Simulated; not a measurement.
**Ba2NiWO6: where the electrons are**

Aim: see in Ba2NiWO6 how the density differs from that of free atoms, which states sit where, how charge passes between sublattices, how the density follows a moved atom and how the functional moves the density. The geometry is as listed and is not relaxed.

Method: DFT PBE, scalar-relativistic, plane waves, PAW.

### Step 1. The structure to begin with

Symmetry: Fm-3m, No. 225, cubic system. The conventional cell has a = 8.064 Å, b = 8.064 Å, c = 8.064 Å, α = 90.00°, β = 90.00°, γ = 90.00°. Ba (site symmetry -43m) has 12 O at 2.85 Å as nearest neighbours. Ni (site symmetry m-3m) is surrounded by 6 O at 2.04 Å. W (site symmetry m-3m) has 6 O at 1.99 Å as nearest neighbours. Around O (site symmetry 4mm) lie 1 W at 1.99 Å and 1 Ni at 2.04 Å and 4 Ba at 2.85 Å.

Structure file:

```xyz
10
Lattice="0.0000 4.0320 4.0320 4.0320 0.0000 4.0320 4.0320 4.0320 0.0000" Properties=species:S:1:pos:R:3 pbc="T T T"
Ba    2.0160    2.0160    2.0160
Ba    6.0480    6.0480    6.0480
Ni    4.0320    4.0320    4.0320
W     0.0000    0.0000    0.0000
O     1.9918    4.0320    4.0320
O     4.0320    1.9918    4.0320
O     6.0722    4.0320    4.0320
O     4.0320    6.0722    4.0320
O     4.0320    4.0320    1.9918
O     4.0320    4.0320    6.0722
```

The structure comes from the Crystallography Open Database.

### Step 2. Self-consistent density

input.yaml reads:

```yaml
crystal:
  lattice:
    - [0.0, 4.032, 4.032]
    - [4.032, 0.0, 4.032]
    - [4.032, 4.032, 0.0]
  atoms:
    - { symbol: Ba, position: [0.25, 0.25, 0.25] }
    - { symbol: Ba, position: [0.75, 0.75, 0.75] }
    - { symbol: Ni, position: [0.5, 0.5, 0.5], spin: 2.0 }
    - { symbol: W, position: [0.0, 0.0, 0.0] }
    - { symbol: O, position: [0.753, 0.247, 0.247] }
    - { symbol: O, position: [0.247, 0.753, 0.247] }
    - { symbol: O, position: [0.247, 0.753, 0.753] }
    - { symbol: O, position: [0.753, 0.247, 0.753] }
    - { symbol: O, position: [0.247, 0.247, 0.753] }
    - { symbol: O, position: [0.753, 0.753, 0.247] }
magnetization:
  spin_polarized: true
basis:
  ecutwfc: 420
  fft_grid_basis: typed
kpoints:
  mp_grid: { grid: [6, 6, 6] }
hamiltonian:
  xc: pbe
scf:
  occupations: { method: gaussian, width: 0.05 }
output:
  forces: true
  stress: true
  eigenvalues: true
  bader: true
  write_density: true
  volumetric_format: npy
  populations: true
  elf: true
```

Run with:

```bash
$ dft run input.yaml --threads 2 --pin off --max-ram 4096MiB --backend cpu --events-out ev --progress --plain --runs-dir out
```

Output, cut to the lines that bear on the results:

```text
Warning: RAYON_NUM_THREADS=2 ignored (pool sized by the plan → 2); use --threads N
[...]
Pseudopotentials: kind: paw
Pseudopotential: Ba, paw, valence charge 10, recommended cutoff 420 eV (normal), Ba.paw
Pseudopotential: Ni, paw, valence charge 18, recommended cutoff 420 eV (normal), Ni.paw
Pseudopotential: W, paw, valence charge 14, recommended cutoff 420 eV (normal), W.paw
Pseudopotential: O, paw, valence charge 6, recommended cutoff 420 eV (normal), O.paw
Functional definition: PBE
[...]
Crystal: 10 atoms, lattice volume = 131.097 Å³
Basis set: ecut = 420 eV, 2637 PW (Γ), exchange–correlation on 80×80×80 points (8 copies of the dense FFT grid, shifted against one another)
[...]
     3      W     12.3965     0.0208
     4      O      6.9141     0.0744
     5      O      6.9141     0.0744
     6      O      6.9141     0.0744
     7      O      6.9141     0.0744
     8      O      6.9141     0.0744
     9      O      6.9141     0.0744
  spilling = 0.009141 (of n_electrons = 88.000000)
--- Bader charges: 10 sites ---
  site symbol  charge [e]  shift [e]    m [muB]
     0     Ba      1.5579     0.0000    -0.0049
     1     Ba      1.5579     0.0000    -0.0049
     2     Ni      1.2862     0.0056     1.6087
     3      W      2.8032     0.0021     0.0409
     4      O     -1.2009     0.0013     0.0600
     5      O     -1.2009     0.0013     0.0600
     6      O     -1.2008     0.0013     0.0600
     7      O     -1.2008     0.0013     0.0600
     8      O     -1.2009     0.0013     0.0600
     9      O     -1.2008     0.0013     0.0600
  estimated error of the sums over rays = 4.9e-4 e
```

Wall time 34 s (2 threads of Intel Xeon 6975P-C (Granite Rapids), shared host); peak memory 0.63 GiB.

### Step 3. Density, ELF and deformation density

Axes a, b and c in the maps are those of this run's conventional cell (a, b, c = 8.064, 8.064, 8.064 Å).

Density in a lattice plane of the grid's cell (edges 8.06 and 8.06 Å, at 0.000 of the third edge), which holds Ni and W and O.

Values in e/Å³, 12 rows by 12 columns:
```
 2.95  0.77  0.53  1.37  0.39  0.44  2.32  0.44  0.39  1.37  0.53  0.77
 1.87  0.53  0.10  0.09  0.08  0.39  1.36  0.39  0.08  0.09  0.10  0.53
 7.47  1.37  0.09  0.03  0.09  1.37  7.47  1.37  0.09  0.03  0.09  1.37
 1.36  0.39  0.08  0.09  0.10  0.53  1.87  0.53  0.10  0.09  0.08  0.39
 2.32  0.44  0.39  1.37  0.53  0.77  2.95  0.77  0.53  1.37  0.39  0.44
60.25  2.32  1.36  7.47  1.87  2.95  3.48  2.95  1.87  7.47  1.36  2.32
 2.32  0.44  0.39  1.37  0.53  0.77  2.95  0.77  0.53  1.37  0.39  0.44
 1.36  0.39  0.08  0.09  0.10  0.53  1.87  0.53  0.10  0.09  0.08  0.39
 7.47  1.37  0.09  0.03  0.09  1.37  7.47  1.37  0.09  0.03  0.09  1.37
 1.87  0.53  0.10  0.09  0.08  0.39  1.36  0.39  0.08  0.09  0.10  0.53
 2.95  0.77  0.53  1.37  0.39  0.44  2.32  0.44  0.39  1.37  0.53  0.77
 3.48  2.95  1.87  7.47  1.36  2.32 60.25  2.32  1.36  7.47  1.87  2.95
```
Columns run along the first of these edges and rows up along the second, over one cell in 12 and 12 even steps from the bottom left corner. Atoms in the plane (fractional): Ni at (0.00, 0.50), Ni at (0.50, 0.00), W at (0.00, 0.00), W at (0.50, 0.50), O at (0.25, 0.00), O at (0.75, 0.50), O at (0.25, 0.50), O at (0.75, 0.00), O at (0.00, 0.25), O at (0.50, 0.75), O at (0.00, 0.75), O at (0.50, 0.25).

ELF in the same plane.

Ten even steps from ' ' (0.00) to '@' (0.82):
```
**%%**--%%@@@@@@%%..::==++==::..%%@@@@@@%%--**%%
++==::::++%%@@%%==..............==%%@@%%++::::==
##**++::..::--::  ..--**##**--..  ::--::..::==**
%%@@@@++..        ==@@@@@@@@@@==        ..++@@@@
--%%@@**..      ..**@@%%--%%@@**..      ..**@@%%
@@@@@@==        ..++@@@@%%@@@@++..        ==@@@@
##**--..  ::--::..::++**##**==::..::--::  ..--**
........==%%@@%%++::::==++==::::++%%@@%%==......
++==::..%%@@@@@@%%--**%%**%%**--%%@@@@@@%%..::==
@@**::::@@%%--**%%--##++  ++##--%%**--%%@@::::**
++==::..%%@@@@@@%%--**%%**%%**--%%@@@@@@%%..::==
........==%%@@%%++::::==++==::::++%%@@%%==......
##**--..  ::--::..::==**##**++::..::--::  ..--**
@@@@@@==        ..++@@@@%%@@@@++..        ==@@@@
--%%@@**..      ..**@@%%--%%@@**..      ..**@@%%
%%@@@@++..        ==@@@@@@@@@@==        ..++@@@@
##**==::..::--::  ..--**##**--..  ::--::..::++**
++==::::++%%@@%%==..............==%%@@%%++::::==
**%%**--%%@@@@@@%%..::==++==::..%%@@@@@@%%--**%%
  ++##--%%**--%%@@::::**@@**::::@@%%--**%%--##++
```
Columns run along the first of these edges and rows up along the second, over one cell in 24 and 20 even steps from the bottom left corner. Atoms in the plane (fractional): Ni at (0.00, 0.50), Ni at (0.50, 0.00), W at (0.00, 0.00), W at (0.50, 0.50), O at (0.25, 0.00), O at (0.75, 0.50), O at (0.25, 0.50), O at (0.75, 0.00), O at (0.00, 0.25), O at (0.50, 0.75), O at (0.00, 0.75), O at (0.50, 0.25).

Both are smooth fields of the valence electrons: close to the nuclei they are not physical.

Spin density (up less down) in a lattice plane of the grid's cell (edges 8.06 and 8.06 Å, at 0.000 of the third edge), which holds Ni and W and O.

Values in e/Å³, 12 rows by 12 columns:
```
0.03 0.00 0.00 0.01 0.00 0.02 0.68 0.02 0.00 0.01 0.00 0.00
0.04 0.00 0.00 0.00 0.00 0.00 0.02 0.00 0.00 0.00 0.00 0.00
0.13 0.01 0.00 0.00 0.00 0.01 0.13 0.01 0.00 0.00 0.00 0.01
0.02 0.00 0.00 0.00 0.00 0.00 0.04 0.00 0.00 0.00 0.00 0.00
0.68 0.02 0.00 0.01 0.00 0.00 0.03 0.00 0.00 0.01 0.00 0.02
6.66 0.68 0.02 0.13 0.04 0.03 0.01 0.03 0.04 0.13 0.02 0.68
0.68 0.02 0.00 0.01 0.00 0.00 0.03 0.00 0.00 0.01 0.00 0.02
0.02 0.00 0.00 0.00 0.00 0.00 0.04 0.00 0.00 0.00 0.00 0.00
0.13 0.01 0.00 0.00 0.00 0.01 0.13 0.01 0.00 0.00 0.00 0.01
0.04 0.00 0.00 0.00 0.00 0.00 0.02 0.00 0.00 0.00 0.00 0.00
0.03 0.00 0.00 0.01 0.00 0.02 0.68 0.02 0.00 0.01 0.00 0.00
0.01 0.03 0.04 0.13 0.02 0.68 6.66 0.68 0.02 0.13 0.04 0.03
```
Columns run along the first of these edges and rows up along the second, over one cell in 12 and 12 even steps from the bottom left corner. Atoms in the plane (fractional): Ni at (0.00, 0.50), Ni at (0.50, 0.00), W at (0.00, 0.00), W at (0.50, 0.50), O at (0.25, 0.00), O at (0.75, 0.50), O at (0.25, 0.50), O at (0.75, 0.00), O at (0.00, 0.25), O at (0.50, 0.75), O at (0.00, 0.75), O at (0.50, 0.25).

Outside the cores ELF peaks at 0.84 in the shell around O, 0.6 Å from O.

The reference for the deformation density is the superposition of neutral spherical atoms (taken from a run stopped after its first cycle, not shown).

Deformation density: the crystal less neutral atoms. These are valence pseudo-densities (PAW): inside the atomic spheres they are not the true ones.

Deformation density in a lattice plane of the grid's cell (edges 5.70 and 5.70 Å, at 0.247 of the third edge), which holds Ba and O.

Values in 10⁻³ e/Å³, 12 rows by 12 columns:
```
 -46.20   62.38   86.74   48.43   -3.54  -24.81   -6.49   43.80   84.28   68.33  -37.05 -106.02
 -45.65  124.42  134.83  154.50   56.22  -17.21  -20.19   51.83  152.62  119.62  127.76  -37.05
 -33.37   61.86  126.64  -29.26  112.64   20.57  -34.18   17.15  110.07  -20.33  119.62   68.33
  -8.83   -8.25   81.29  153.20  118.05   49.82  -35.98  -35.55   47.54  110.07  152.62   84.28
   0.57  -22.10    0.66   45.07   52.20   16.79  -36.22  -55.52  -35.55   17.15   51.83   43.80
  -3.28   -5.68   -5.78   -3.14   -6.13  -19.76  -34.19  -36.22  -35.98  -34.18  -20.19   -6.49
  -7.23    7.11   -0.72    6.45   -5.97  -24.57  -19.76   16.79   49.82   20.57  -17.21  -24.81
  -7.06    1.34  -18.98  -18.69   -0.06   -5.97   -6.13   52.20  118.05  112.64   56.22   -3.54
  -2.87    6.71  -18.27  -16.19  -18.69    6.45   -3.14   45.07  153.20  -29.26  154.50   48.43
   0.59   -6.22   -0.74  -18.27  -18.98   -0.72   -5.78    0.66   81.29  126.64  134.83   86.74
  -9.78  -22.66   -6.22    6.71    1.34    7.11   -5.68  -22.10   -8.25   61.86  124.42   62.38
 -35.18   -9.78    0.59   -2.87   -7.06   -7.23   -3.28    0.57   -8.83  -33.37  -45.65  -46.20
```
Columns run along the first of these edges and rows up along the second, over one cell in 12 and 12 even steps from the bottom left corner. Atoms in the plane (fractional): Ba at (0.25, 0.25), O at (0.75, 0.25), O at (0.75, 0.75), O at (0.25, 0.75).

- O–W (1.99 Å): Δρ is +0.03 e/Å³ at the midpoint.
- Ni–O (2.04 Å): Δρ is −0.04 e/Å³ at the midpoint, with little build-up between the atoms.
- Ba–O (2.85 Å): Δρ is about zero at the midpoint, with little build-up between the atoms.
- Outside the cores the largest gain is 0.22 e/Å³, at the edge of the O core regions, and the largest loss 0.15 e/Å³, at the edge of the W core regions.
- In all about 0.25 e an atom is rearranged against the free atoms.
- Bader charges: Ba +1.56, Ni +1.29, W +2.80 and O −1.20 e.

Metal or insulator at this level?

It is gapped, with a Kohn–Sham gap of 1.1 eV on the k-point mesh.

[end of part 1 of 3]
